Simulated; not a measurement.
**NbRu: trial inputs**

Aim: change settings of a sound input for NbRu at random, sound and unsound, see how each run ends, and step back from each failure until it runs.

Method: DFT PBE, scalar-relativistic, plane waves, PAW for the reference; the trials change it, as their inputs show.

6 further runs of the same task are left out: 1 that didn't finish, 5 set aside as unsound or not needed.

## 1. The starting structure

Symmetry: P4/mmm, No. 123, tetragonal system. The conventional cell has a = 3.000 Å, b = 3.000 Å, c = 3.380 Å, α = 90.00°, β = 90.00°, γ = 90.00°. Around Nb (site symmetry 4/mmm) lie 8 Ru at 2.71 Å and 4 Nb at 3.00 Å. Ru (site symmetry 4/mmm) has 8 Nb at 2.71 Å and 4 Ru at 3.00 Å as nearest neighbours.

As a file:

```
Nb Ru
1.0
     3.00000    0.00000    0.00000
     0.00000    3.00000    0.00000
     0.00000    0.00000    3.38000
Nb Ru
1 1
Direct
  0.00000 0.00000 0.00000
  0.50000 0.50000 0.50000
```

Source of the structure: the Crystallography Open Database. It is taken as it stands there.

## 2. The reference input

Input file input.yaml:

```yaml
crystal:
  lattice:
    - [3.0, 0.0, 0.0]
    - [0.0, 3.0, 0.0]
    - [0.0, 0.0, 3.38]
  atoms:
    - { symbol: Nb, position: [0.0, 0.0, 0.0] }
    - { symbol: Ru, position: [0.5, 0.5, 0.5] }
basis:
  ecutwfc: 420
kpoints:
  mp_grid: { grid: [6, 6, 4] }
hamiltonian:
  xc: pbe
scf:
  occupations: { method: gaussian, width: 0.1 }
output:
  forces: true
  stress: true
  eigenvalues: true
```

It was run beforehand and gave: -5215.6521 eV/atom at zero smearing, pressure 13.38 GPa, largest force 0.000 eV/Å, no gap on the mesh, in 6 SCF cycles and 3.5 s.

These settings were drawn at random to show what each does; none of the numbers is a converged property of the crystal. Energies are extrapolated to zero smearing. Many trials also carry a cap on SCF cycles, which stays when other changes are undone.

## 3. Trial 1

input.yaml: that of step 2 with these lines changed.

```diff
@@ -9,3 +9,4 @@
 basis:
-  ecutwfc: 420
+  ecutwfc: 290
+  ecutrho_ratio: 5
 kpoints:
@@ -16,2 +17,4 @@
   occupations: { method: gaussian, width: 0.1 }
+  mixing: { beta: 0.19, preconditioner: ldos }
+  max_iter: 69
 output:
```

On the command line:

```bash
$ dft run input.yaml --threads 1 --pin off --max-ram 1331MiB --backend cpu --events-out ev --progress --plain --runs-dir out
```

Standard output (excerpt; [...] marks lines left out):

```text
Warning: basis.ecutwfc = 290 eV is below the records' recommended 420 eV, and the density's cutoff is lower with it unless basis.ecutrho_ratio is high enough to keep the records' density cutoff: compare with a run at a higher cutoff
Warning: basis.ecutrho_ratio = 5 (ecutrho = 1450 eV) is below the records' recommended 1680 eV
Warning: RAYON_NUM_THREADS=1 ignored (pool sized by the plan → 1); use --threads N
[...]
Pseudopotentials: kind: paw
Pseudopotential: Nb, paw, valence charge 13, recommended cutoff 420 eV (normal), Nb.paw
Pseudopotential: Ru, paw, valence charge 16, recommended cutoff 420 eV (normal), Ru.paw
Functional definition: PBE
[...]
Crystal: 2 atoms, lattice volume = 30.420 Å³
Basis set: ecut = 290 eV, 345 PW (Γ), exchange–correlation on 40×40×48 points (8 copies of the dense FFT grid, shifted against one another)
Bands: 19, of which v1, the nominal top of the filled ones, is band 15 counted from 1 (14 counted from 0)
Symmetry: 16 space group operations
Space group: P4/mmm (ITA 123), of the structure as read, at distance tolerance 3.1e-5 Å
k-points: 30 of 144
[...]
SCF iter   1: F=—  HF=-10431.012058 eV  |F-HF|=—  |Δ(HF+E_count)|=         —  Δρ=1.09e-2  dr2=2.70e-2  ethr=1.77e-3  ⟨swp⟩=5.0  Hψ=2360  notcnv=0
[...]
SCF iter   6: F=-10431.006617 eV  HF=-10431.006617 eV  |F-HF|=3.40e-8  |Δ(HF+E_count)|=   1.17e-7  Δρ=1.61e-5  dr2=5.62e-8  ethr=3.45e-10  ⟨swp⟩=3.7  Hψ=2186  notcnv=0
[...]
SCF converged after 6 iterations
Free energy (F): -10431.006617 eV
[...]
E sigma→0 (E₀):  -10431.000577 eV
Entropy (-TS):   -0.012081 eV (-6.041 meV/atom)
Fermi energy:    21.620691 eV
[...]
--- Forces (eV/Å), atoms counted from 1 ---
  atom   1  Nb    -0.00000000    -0.00000000     0.00000000
  atom   2  Ru     0.00000000     0.00000000     0.00000000
[...]
--- Stress (GPa, compression-positive) ---
       12.018194       0.000000       0.000000
        0.000000      12.018194       0.000000
        0.000000       0.000000      15.627056
  P = ⅓ Tr σ = 13.2211 GPa (132.211 kbar)
--- Band table (eV; the first three rows and the last of 30) ---
  k-point 0: bands = ["-51.2209", "-33.6570", "-21.1764", "-21.1491", "-21.1491", "-9.6222", "-9.4156", "-9.4156", "14.2227", "15.7996", "16.0162", "19.3378", "19.3378", "20.3350", "21.9356", "23.4272", "25.4982", "25.7059", "25.7059"]
[...]
```

Run time: 2.9 s. Hardware: 1 thread of an x86-64 CPU, shared host; peak memory 0.29 GiB.

The run converges in 6 SCF iterations on 30 irreducible k-points: energy 152 meV per atom above the reference, pressure 13.22 GPa, no gap on the mesh. It warns that the cutoff lies under the recommended one.

## 4. Trial 2

input.yaml: that of step 2 with these lines changed.

```diff
@@ -8,2 +8,3 @@
     - { symbol: Ru, position: [0.5, 0.5, 0.5] }
+total_charge: -0.1
 basis:
```

On the command line:

```bash
$ dft run input.yaml --threads 1 --pin off --max-ram 1331MiB --backend cpu --events-out ev --progress --plain --runs-dir out
```

Standard output (excerpt; [...] marks lines left out):

```text
Warning: RAYON_NUM_THREADS=1 ignored (pool sized by the plan → 1); use --threads N
[...]
Pseudopotentials: kind: paw
Pseudopotential: Nb, paw, valence charge 13, recommended cutoff 420 eV (normal), Nb.paw
Pseudopotential: Ru, paw, valence charge 16, recommended cutoff 420 eV (normal), Ru.paw
Functional definition: PBE
[...]
Crystal: 2 atoms, lattice volume = 30.420 Å³
Basis set: ecut = 420 eV, 595 PW (Γ), exchange–correlation on 48×48×48 points (8 copies of the dense FFT grid, shifted against one another)
Bands: 19, of which v1, the nominal top of the filled ones, is band 15 counted from 1 (14 counted from 0)
Symmetry: 16 space group operations
Space group: P4/mmm (ITA 123), of the structure as read, at distance tolerance 3.1e-5 Å
k-points: 30 of 144
[...]
SCF iter   1: F=—  HF=-10429.159375 eV  |F-HF|=—  |Δ(HF+E_count)|=         —  Δρ=1.32e-2  dr2=5.60e-2  ethr=1.77e-3  ⟨swp⟩=5.0  Hψ=2382  notcnv=0
[...]
SCF iter   6: F=-10429.145942 eV  HF=-10429.145942 eV  |F-HF|=1.65e-9  |Δ(HF+E_count)|=   1.04e-8  Δρ=5.17e-6  dr2=3.90e-9  ethr=3.44e-10  ⟨swp⟩=5.3  Hψ=2134  notcnv=0
[...]
SCF converged after 6 iterations
Free energy (F): -10429.145942 eV
[...]
E sigma→0 (E₀):  -10429.140102 eV
Entropy (-TS):   -0.011680 eV (-5.840 meV/atom)
Fermi energy:    21.662607 eV
[...]
--- Forces (eV/Å), atoms counted from 1 ---
  atom   1  Nb     0.00000000     0.00000000     0.00000000
  atom   2  Ru     0.00000000    -0.00000000     0.00000000
[...]
--- Stress (GPa, compression-positive) ---
        9.594118       0.000000       0.000000
        0.000000       9.594118       0.000000
        0.000000       0.000000      14.229145
  P = ⅓ Tr σ = 11.1391 GPa (111.391 kbar)
--- Band table (eV; the first three rows and the last of 30) ---
  k-point 0: bands = ["-51.1040", "-33.5810", "-21.1014", "-21.0682", "-21.0682", "-9.5572", "-9.3537", "-9.3537", "14.1852", "15.7743", "16.0055", "19.3452", "19.3452", "20.3360", "21.9308", "23.4397", "25.5249", "25.7263", "25.7263"]
[...]
```

It took 3.8 s on 1 thread of an x86-64 CPU, shared host; peak memory 0.32 GiB.

The run converges in 6 SCF iterations on 30 irreducible k-points: pressure 11.14 GPa (with the neutralising background of the charged cell), no gap on the mesh.

## 5. Trial 3

input.yaml: that of step 2 with these lines changed.

```diff
@@ -9,5 +9,6 @@
 basis:
-  ecutwfc: 420
+  ecutwfc: high
+  ecutrho_ratio: 2
 kpoints:
-  mp_grid: { grid: [6, 6, 4] }
+  mp_grid: { grid: [6, 6, 6] }
 hamiltonian:
@@ -16,2 +17,4 @@
   occupations: { method: gaussian, width: 0.1 }
+  max_iter: 80
+  convergence: { dr2_threshold: "1e-10 eV" }
 output:
```

On the command line:

```bash
$ dft run input.yaml --threads 1 --pin off --max-ram 1331MiB --backend cpu --events-out ev --progress --plain --runs-dir out
```

Standard output:

```text
Error: YAML parse error: error: line 10 column 12: expected `<number> [<unit>]`, got `high`
  --> <input>:10:12
   |
 8 |     - { symbol: Ru, position: [0.5, 0.5, 0.5] }
 9 | basis:
10 |   ecutwfc: high
   |            ^ expected `<number> [<unit>]`, got `high`
11 |   ecutrho_ratio: 2
12 | kpoints:
   |
```

It took 0.08 s on 1 thread, shared host; peak memory 0.05 GiB.

The program refuses the input.

## 6. Trial 3, with the wavefunction cutoff set back

input.yaml: that of step 5 with these lines changed.

```diff
@@ -9,3 +9,3 @@
 basis:
-  ecutwfc: high
+  ecutwfc: 420
   ecutrho_ratio: 2
```

On the command line:

```bash
$ dft run input.yaml --threads 1 --pin off --max-ram 1331MiB --backend cpu --events-out ev --progress --plain --runs-dir out
```

Standard output (excerpt; [...] marks lines left out):

```text
Warning: basis.ecutrho_ratio = 2 (ecutrho = 840 eV) is below the records' recommended 1680 eV
settings of this run that can trade accuracy for cost: basis.ecutrho_ratio < 4. Do not mix this run's numbers with those of runs without the same settings; the input reference describes each key
Warning: RAYON_NUM_THREADS=1 ignored (pool sized by the plan → 1); use --threads N
[...]
Pseudopotentials: kind: paw
Pseudopotential: Nb, paw, valence charge 13, recommended cutoff 420 eV (normal), Nb.paw
Pseudopotential: Ru, paw, valence charge 16, recommended cutoff 420 eV (normal), Ru.paw
Functional definition: PBE
[...]
Crystal: 2 atoms, lattice volume = 30.420 Å³
Basis set: ecut = 420 eV, 595 PW (Γ), exchange–correlation on 36×36×40 points (8 copies of the dense FFT grid, shifted against one another)
Bands: 19, of which v1, the nominal top of the filled ones, is band 15 counted from 1 (14 counted from 0)
Symmetry: 16 space group operations
[...]
SCF converged after 7 iterations
Free energy (F): -10431.298320 eV
[...]
E sigma→0 (E₀):  -10431.291295 eV
Entropy (-TS):   -0.014051 eV (-7.025 meV/atom)
Fermi energy:    21.702154 eV
[...]
--- Forces (eV/Å), atoms counted from 1 ---
  atom   1  Nb    -0.00000000     0.00000000     0.00000000
  atom   2  Ru    -0.00000000     0.00000000     0.00000000
[...]
--- Stress (GPa, compression-positive) ---
       13.459793       0.000000       0.000000
        0.000000      13.459793       0.000000
        0.000000       0.000000      11.850893
  P = ⅓ Tr σ = 12.9235 GPa (129.235 kbar)
--- Band table (eV; the first three rows and the last of 40) ---
  k-point 0: bands = ["-51.1905", "-33.5744", "-21.2264", "-21.1237", "-21.1237", "-9.5340", "-9.3546", "-9.3546", "14.2205", "15.7690", "16.0238", "19.3138", "19.3138", "20.3282", "21.9329", "23.4186", "25.5209", "25.7228", "25.7228"]
[...]
settings of this run that can trade accuracy for cost: basis.ecutrho_ratio < 4. Do not mix this run's numbers with those of runs without the same settings; the input reference describes each key
```

Wall time 5.3 s (1 thread of an x86-64 CPU, shared host); peak memory 0.32 GiB.

The run converges in 7 SCF iterations on 40 irreducible k-points: energy 6.42 meV per atom above the reference, pressure 12.92 GPa, no gap on the mesh. It warns that the density cutoff lies under the recommended one.

(Continued in part 2 of 2.)
